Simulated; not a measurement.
# Ca6P: what a guessed cell relaxes into, part 3 of 3

Aim: relax a trial structure of Ca6P and see where it ends.

DFT PBE, scalar-relativistic, plane waves, PAW. Earlier steps stand in the parts before.

## Step 4: Relaxation on the finer mesh

The end of the coarse run is made exact in the group found at a tolerance of 0.06 Å and reduced to its primitive cell.

File input.yaml:

```yaml
crystal:
  lattice:
    - [0.0, 5.020705373, 5.020705373]
    - [5.020705373, 0.0, 5.020705373]
    - [5.020705373, 5.020705373, 0.0]
  atoms:
    - { symbol: Ca, position: [0.5, 0.5, 0.0] }
    - { symbol: Ca, position: [0.5, 0.0, 0.5] }
    - { symbol: Ca, position: [0.0, 0.0, 0.5] }
    - { symbol: Ca, position: [0.0, 0.5, 0.0] }
    - { symbol: Ca, position: [0.0, 0.5, 0.5] }
    - { symbol: Ca, position: [0.5, 0.0, 0.0] }
    - { symbol: P, position: [0.0, 0.0, 0.0] }
basis:
  ecutwfc: 420
kpoints:
  mp_grid: { grid: [8, 8, 8] }
hamiltonian:
  xc: pbe
scf:
  occupations: { method: gaussian, width: 0.1 }
output:
  forces: true
  stress: true
  eigenvalues: true
relax:
  adjacent_minimum: "off"
  f_tol: 0.01
  max_steps: 80
  cell: { stress_tol: 0.05 }
```

Command:

```
> dft run input.yaml --threads 1 --pin off --max-ram 2048MiB --backend cpu --events-out ev --progress --plain --runs-dir out
```

What it wrote:

```text
Warning: RAYON_NUM_THREADS=1 ignored (pool sized by the plan → 1); use --threads N
Engine: dft, x86_64-unknown-linux-gnu
Pseudopotentials: kind: paw
Pseudopotential: Ca, paw, valence charge 10, recommended cutoff 420 eV (normal), Ca.paw
Pseudopotential: P, paw, valence charge 5, recommended cutoff 420 eV (normal), P.paw
Functional definition: PBE
  parameter kappa = 0.804
  parameter beta = 0.06672455060314922
  exchange = pbe_x(kappa = kappa, mu = beta*pi^2/3)
  correlation = pbe_c(beta = beta)
Crystal: 7 atoms, lattice volume = 253.119 Å³
Basis set: ecut = 420 eV, 4957 PW (Γ), exchange–correlation on 96×96×96 points (8 copies of the dense FFT grid, shifted against one another)
Bands: 40, of which v1, the nominal top of the filled ones, is band 33 counted from 1 (32 counted from 0)
Symmetry: 48 space group operations
Space group: Fm-3m (ITA 225), of the structure as read, at distance tolerance 6.3e-5 Å
k-points: 29 of 512
Non-local potential: Ca, projectors of the file, l = 0: 3, l = 1: 2, l = 2: 2
Non-local potential: P, projectors of the file, l = 0: 2, l = 1: 2, l = 2: 2
PAW form: soft (Blöchl's): semilocal exchange-correlation on the pseudo side does not see the compensation charge
PAW one-centre angular grid: Ca, 110 points (default); XC on 64 Gauss nodes
PAW one-centre angular grid: P, 110 points (default); XC on 64 Gauss nodes
Initial density: superposition of atomic densities (neutral atoms: chi_scale 0, normalization atom), corrected by the library's trained network
Initial wavefunctions: pseudopotential atomic-orbital guess
Functional: x = pbe(κ = 0.804, μ = 0.2195149727645171), c = pbe(β = 0.06672455060314922)
SCF iter   1: F=—  HF=-11656.488477 eV  |F-HF|=—  |Δ(HF+E_count)|=         —  Δρ=2.75e-3  dr2=3.05e-2  ethr=1.77e-3  ⟨swp⟩=13.9  Hψ=6464  notcnv=0
preconditioner: auto → Kerker (q_TF=auto, 2.175 Å⁻¹)  [metal: Δε(μ)=0.014 eV  Ē_g=3.386 eV  σ=0.100 eV  W_gap=0.08  n_scr=58 (ndim 8)  ℏωp=9.6 eV  f_vac=0.000  D(μ)=6.77/eV (n_scr^D=58)]
SCF iter   2: F=—  HF=-11656.490671 eV  |F-HF|=—  |Δ(HF+E_count)|=   2.19e-3  Δρ=1.89e-3  dr2=1.70e-2  ethr=4.70e-5  ⟨swp⟩=2.2  Hψ=1693  notcnv=0  defer=9
SCF iter   3: F=—  HF=-11656.489789 eV  |F-HF|=—  |Δ(HF+E_count)|=   8.81e-4  Δρ=4.30e-4  dr2=1.88e-3  ethr=2.62e-5  ⟨swp⟩=2.0  Hψ=1246  notcnv=0  defer=9
SCF iter   4: F=—  HF=-11656.489399 eV  |F-HF|=—  |Δ(HF+E_count)|=   3.91e-4  Δρ=1.84e-4  dr2=2.70e-4  ethr=2.89e-6  ⟨swp⟩=2.0  Hψ=1338  notcnv=0  defer=9
SCF iter   5: F=—  HF=-11656.489373 eV  |F-HF|=—  |Δ(HF+E_count)|=   2.56e-5  Δρ=6.66e-5  dr2=3.61e-5  ethr=4.15e-7  ⟨swp⟩=2.0  Hψ=1316  notcnv=0  defer=9
SCF iter   6: F=—  HF=-11656.489177 eV  |F-HF|=—  |Δ(HF+E_count)|=   1.96e-4  Δρ=1.71e-5  dr2=9.38e-7  ethr=5.55e-8  ⟨swp⟩=2.4  Hψ=1398  notcnv=0  defer=10
SCF iter   7: F=—  HF=-11656.489178 eV  |F-HF|=—  |Δ(HF+E_count)|=   4.69e-7  Δρ=5.21e-6  dr2=1.15e-7  ethr=1.44e-9  ⟨swp⟩=2.3  Hψ=1425  notcnv=0  defer=10
SCF iter   8: F=-11656.489178 eV  HF=-11656.489178 eV  |F-HF|=3.02e-9  |Δ(HF+E_count)|=   3.55e-8  Δρ=1.33e-6  dr2=1.05e-8  ethr=1.54e-10  ⟨swp⟩=12.3  Hψ=5023  notcnv=0
SCF 1 converged in 8 iterations: F = -11656.489178 eV  dr2 = 1.05e-8
relax step   1: F+E_penalty+E_count = -11656.48917760 eV  Δ(F+E_penalty+E_count) = +0.000e0 eV  max|allowed force component| = 3.386e-29 eV/Å  Δτ_max = 0.0000 Å  P = +0.055 GPa  Ω = 253.119 Å³  (8 SCF iters, dr2 threshold 1.00e-7 eV, accepted)
Crystal: 7 atoms, lattice volume = 253.552 Å³
Initial density: handed on by an earlier stage of this run
Initial wavefunctions: those handed on with the density
iter 1 solved again at ethr=5.21e-8 eV; its pass at ethr=3.10e-3 eV (dr2=3.39e-5 eV) is discarded
SCF iter   1: F=—  HF=-11656.489458 eV  |F-HF|=—  |Δ(HF+E_count)|=         —  Δρ=5.92e-5  dr2=3.68e-5  ethr=5.21e-8  ⟨swp⟩=2.8  Hψ=5900  notcnv=0
preconditioner: auto → Kerker (q_TF=auto, 2.175 Å⁻¹)  [metal: Δε(μ)=0.024 eV  Ē_g=3.378 eV  σ=0.100 eV  W_gap=0.13  n_scr=58 (ndim 8)  ℏωp=9.6 eV  f_vac=0.000  D(μ)=6.53/eV (n_scr^D=50)]
SCF iter   2: F=—  HF=-11656.489440 eV  |F-HF|=—  |Δ(HF+E_count)|=   1.85e-5  Δρ=2.99e-5  dr2=9.63e-6  ethr=5.21e-8  ⟨swp⟩=2.0  Hψ=1326  notcnv=0
SCF iter   3: F=—  HF=-11656.489443 eV  |F-HF|=—  |Δ(HF+E_count)|=   3.80e-6  Δρ=1.03e-5  dr2=9.66e-7  ethr=1.48e-8  ⟨swp⟩=2.0  Hψ=1373  notcnv=0
SCF iter   4: F=—  HF=-11656.489264 eV  |F-HF|=—  |Δ(HF+E_count)|=   1.79e-4  Δρ=1.87e-6  dr2=1.76e-8  ethr=1.49e-9  ⟨swp⟩=2.4  Hψ=1413  notcnv=0
SCF iter   5: F=-11656.489264 eV  HF=-11656.489264 eV  |F-HF|=2.91e-11  |Δ(HF+E_count)|=  9.09e-10  Δρ=4.96e-7  dr2=1.16e-9  ethr=1.17e-11  ⟨swp⟩=6.1  Hψ=4219  notcnv=0
SCF 2 converged in 5 iterations: F = -11656.489264 eV  dr2 = 1.16e-9
relax step   2: F+E_penalty+E_count = -11656.48926427 eV  Δ(F+E_penalty+E_count) = -8.667e-5 eV  max|allowed force component| = 2.258e-29 eV/Å  Δτ_max = 0.0000 Å  P = +0.023 GPa  Ω = 253.552 Å³  energy of the carried Pulay correction = -1.828e-5 eV  (5 SCF iters, dr2 threshold 7.58e-9 eV, accepted)
Initial wavefunctions: pseudopotential atomic-orbital guess (no wavefunctions were taken with the density)
iter 1 solved again at ethr=2.20e-7 eV; its pass at ethr=3.10e-3 eV (dr2=1.43e-4 eV) is discarded
SCF iter   1: F=—  HF=-11656.489462 eV  |F-HF|=—  |Δ(HF+E_count)|=         —  Δρ=1.97e-6  dr2=2.35e-9  ethr=2.20e-7  ⟨swp⟩=6.7  Hψ=10810  notcnv=0
eigensolver tolerance schedule: the retry pair's looser diagonalisation over-reported the residual by 60798.39 of it (diagonalisation noise at an unbounded share of the residual, at the tolerance the schedule requests for it); recorded, not acted on — ethr = c·dr2/N_el stays at c = 1.0e-1
preconditioner: auto → Kerker (q_TF=auto, 2.175 Å⁻¹)  [metal: Δε(μ)=0.024 eV  Ē_g=3.376 eV  σ=0.100 eV  W_gap=0.13  n_scr=58 (ndim 8)  ℏωp=9.6 eV  f_vac=0.000  D(μ)=6.52/eV (n_scr^D=50)]
SCF iter   2: F=—  HF=-11656.489285 eV  |F-HF|=—  |Δ(HF+E_count)|=   1.78e-4  Δρ=9.77e-7  dr2=8.88e-10  ethr=3.61e-12  ⟨swp⟩=4.3  Hψ=3311  notcnv=0
SCF iter   3: F=—  HF=-11656.489285 eV  |F-HF|=—  |Δ(HF+E_count)|=  4.17e-10  Δρ=1.64e-7  dr2=1.23e-10  ethr=1.37e-12  ⟨swp⟩=3.0  Hψ=2208  notcnv=0
SCF iter   4: F=-11656.489285 eV  HF=-11656.489285 eV  |F-HF|=3.64e-12  |Δ(HF+E_count)|=    0.00e0  Δρ=7.46e-8  dr2=2.32e-11  ethr=1.00e-12  ⟨swp⟩=6.7  Hψ=4072  notcnv=0
SCF 3 converged in 4 iterations: F = -11656.489285 eV  dr2 = 2.32e-11
relax step   3: F+E_penalty+E_count = -11656.48928494 eV  Δ(F+E_penalty+E_count) = -2.067e-5 eV  max|allowed force component| = 1.931e-29 eV/Å  Δτ_max = 0.0000 Å  P = +0.023 GPa  Ω = 253.552 Å³  stress off target by 2.26e-2 GPa  SCF on the basis re-selected at this cell (its energy is not comparable with the rows above)  (4 SCF iters)
basis re-selected at this cell: Δ(F+E_penalty+E_count) = -2.067e-5 eV, ΔP = +0.000 GPa vs the last step (what re-selecting the basis moved, of the pressure what is left beyond the Pulay correction that the steps carried, after the strain that the cell walked since its last selection, with what the two solves' SCF thresholds leave and, on support functions, any second-order correction that the steps lacked; it is no measure of the basis error at this ecutwfc). This SCF's stress stands 2.26e-2 GPa from its target on what of the cell is left free (relax.cell.stress_tol is 5.00e-2 GPa) and its largest allowed force component is 1.93e-29 eV/Å (relax.f_tol is 1.00e-2 eV/Å): within both
SCF converged after 4 iterations
Free energy (F): -11656.489285 eV
Harris-Foulkes:  -11656.489285 eV  (|F-HF|=3.64e-12)
Internal energy: -11656.456675 eV  (E = F + TS)
E sigma→0 (E₀):  -11656.472980 eV
Entropy (-TS):   -0.032610 eV (-4.659 meV/atom)
Fermi energy:    5.638937 eV
--- Per-component energies (eV) ---
  E_band       = -1009.709855
  E_kinetic    = 1726.559402
  E_local      = -5176.725686  (includes V_loc(G=0)·N_el)
  E_nonlocal   = 416.490625
  E_hartree    = 1748.899180
  E_xc         = -878.344254
  E_vxc        = -1079.158347  (∫ρ·V_xc dr)
  E_paw        = -5719.023674  (= ΣΔE_a)
  E_vpaw       = -394.674190  (= ΣTr[D̂ρ^β])
  E_aug_tail   = -0.000033  (compensation charges beyond the density's cutoff)
  E_ewald      = -3774.312235
  E_smearing   = -0.032610  (= −TS)
  E_closure    = 0.000000  (closes the sum)
  Σ components = -11656.489285   (vs F -11656.489285, Δ=0.00e0)
--- Forces (eV/Å), atoms counted from 1 ---
  atom   1  Ca     0.00000000    -0.00000000    -0.00000000
  atom   2  Ca     0.00000000    -0.00000000    -0.00000000
  atom   3  Ca    -0.00000000    -0.00000000     0.00000000
  atom   4  Ca     0.00000000    -0.00000000    -0.00000000
  atom   5  Ca     0.00000000    -0.00000000    -0.00000000
  atom   6  Ca     0.00000000    -0.00000000    -0.00000000
  atom   7  P     -0.00000000     0.00000000     0.00000000
  max |Σ_I F_I| component: 1.16e-28 eV/Å
--- Stress (GPa, compression-positive) ---
        0.022560      -0.000000      -0.000000
       -0.000000       0.022560      -0.000000
       -0.000000      -0.000000       0.022560
  P = ⅓ Tr σ = 0.0226 GPa (0.226 kbar)
--- Band table (eV; the first three rows and the last of 29) ---
  k-point 0: bands = ["-36.3887", "-36.3569", "-36.3569", "-36.3569", "-36.3414", "-36.3414", "-17.5505", "-17.4965", "-17.4965", "-17.4965", "-17.4845", "-17.4845", "-17.4845", "-17.3631", "-17.3631", "-17.3631", "-17.2827", "-17.2827", "-17.2827", "-17.2467", "-17.2467", "-17.2467", "-17.2349", "-17.2349", "-3.7697", "2.2023", "3.5606", "3.5606", "3.5606", "4.9160", "4.9160", "4.9160", "4.9840", "5.6777", "5.6777", "5.7141", "6.3342", "6.3342", "6.3342", "7.0315"]
  k-point 1: bands = ["-36.3875", "-36.3581", "-36.3563", "-36.3563", "-36.3420", "-36.3420", "-17.5429", "-17.4960", "-17.4905", "-17.4905", "-17.4823", "-17.4790", "-17.4790", "-17.3660", "-17.3660", "-17.3602", "-17.2872", "-17.2872", "-17.2857", "-17.2578", "-17.2477", "-17.2477", "-17.2386", "-17.2386", "-3.7593", "2.2107", "3.4879", "3.5040", "3.5040", "4.8685", "5.0066", "5.0160", "5.0160", "5.7067", "5.7067", "5.8214", "6.3316", "6.3691", "6.3691", "6.9545"]
  k-point 2: bands = ["-36.3840", "-36.3615", "-36.3546", "-36.3546", "-36.3437", "-36.3437", "-17.5258", "-17.4963", "-17.4757", "-17.4757", "-17.4698", "-17.4624", "-17.4624", "-17.3735", "-17.3735", "-17.3519", "-17.3031", "-17.3031", "-17.2940", "-17.2889", "-17.2497", "-17.2497", "-17.2455", "-17.2455", "-3.7340", "2.2150", "3.3765", "3.3899", "3.3899", "4.7261", "5.0688", "5.2166", "5.2166", "5.8241", "5.8241", "5.9918", "6.3640", "6.4577", "6.4577", "6.8775"]
  k-point 28: bands = ["-36.3682", "-36.3682", "-36.3570", "-36.3570", "-36.3459", "-36.3459", "-17.4653", "-17.4561", "-17.4480", "-17.4480", "-17.4285", "-17.4181", "-17.3904", "-17.3845", "-17.3844", "-17.3844", "-17.3657", "-17.3657", "-17.3167", "-17.3060", "-17.2989", "-17.2940", "-17.2508", "-17.2508", "-3.6733", "2.5199", "2.5199", "2.8826", "4.4404", "4.4404", "4.6111", "4.9661", "6.0851", "6.0851", "6.5928", "6.6004", "6.6925", "6.6925", "6.7815", "6.9403"]
--- Relaxed structure (2 steps of the walk, 2 accepted, 1 SCFs on fresh bases) ---
  F+E_penalty+E_count = -11656.48928494 eV   max|allowed force component| = 1.931e-29 eV/Å   (the final SCF, on the basis selected at the relaxed cell)
  cell:  # Å, volume = 253.5525 Å³
    - [-9.553822561679231e-36, 5.023571778613415, 5.023571778613415]
    - [5.023571778613415, -4.3663954676424604e-36, 5.023571778613415]
    - [5.023571778613415, 5.023571778613415, -7.551002988202205e-36]
  atoms:
    - { symbol: Ca, position: [0.5, 0.5, 0.0] }
    - { symbol: Ca, position: [0.5, 0.0, 0.5] }
    - { symbol: Ca, position: [-3.7632210993846296e-37, -3.7632210993846296e-37, 0.5] }
    - { symbol: Ca, position: [0.0, 0.5, 0.0] }
    - { symbol: Ca, position: [0.0, 0.5, 0.5] }
    - { symbol: Ca, position: [0.5, 0.0, 0.0] }
    - { symbol: P, position: [-6.734702108479893e-39, 9.940044032846938e-39, 2.3238728951661095e-39] }
```

Wall time 46 s (1 thread of Intel Xeon Platinum 8488C (Sapphire Rapids), shared host); peak memory 0.62 GiB.

Step by step:

| step | energy from step 1 (eV/cell) | largest force component (eV/Å) | pressure (GPa) | volume (Å³) |
| --- | --- | --- | --- | --- |
| 1 | 0.0000 | 0.0000 | 0.06 | 253.12 |
| 2 | -0.0001 | 0.0000 | 0.02 | 253.55 |
| 3 | -0.0001 | 0.0000 | 0.02 | 253.55 |

Step 1 is the start. Step 3 repeats the geometry before it on a plane-wave basis chosen anew for that cell, so its energy need not be comparable with the rows above.

Lengths and angles in the start's conventional setting:

|  | before | after | change |
| --- | --- | --- | --- |
| a (Å) | 10.041 | 10.047 | +0.1 % |
| b (Å) | 10.041 | 10.047 | +0.1 % |
| c (Å) | 10.041 | 10.047 | +0.1 % |
| volume (Å³/atom) | 36.16 | 36.22 | +0.2 % |
| shortest distance (Å) | 3.550 | 3.552 | +0.1 % |
| space group (0.01 Å) | Fm-3m | Fm-3m | same |

Forces and stress were held to the start's 48 operations: a distortion of lower symmetry was not tested.

## Step 5: What came out

What follows sums up all 3 parts. Changes of volume or cell count from the first structure of part 1.

```
                              quantity                                                                         value
symmetry at the end (tolerance 0.05 Å)                                                   space group Fm-3m (No. 225)
                     conventional cell  a = 10.047 Å, b = 10.047 Å, c = 10.047 Å, α = 90.00°, β = 90.00°, γ = 90.00°
                                volume                                                                 36.22 Å³/atom
     energy over the elements, black P                                                                 +0.05 eV/atom
                       gap on the mesh                                                                  none (metal)
```

In words: The space group Fm-3m (No. 225) is kept, and the volume per atom grows by 47.2 % from the first guess. The formation energy is positive, so the separate elements lie lower. No finished test with a distortion of lower symmetry is shown, so the end may be a saddle point.
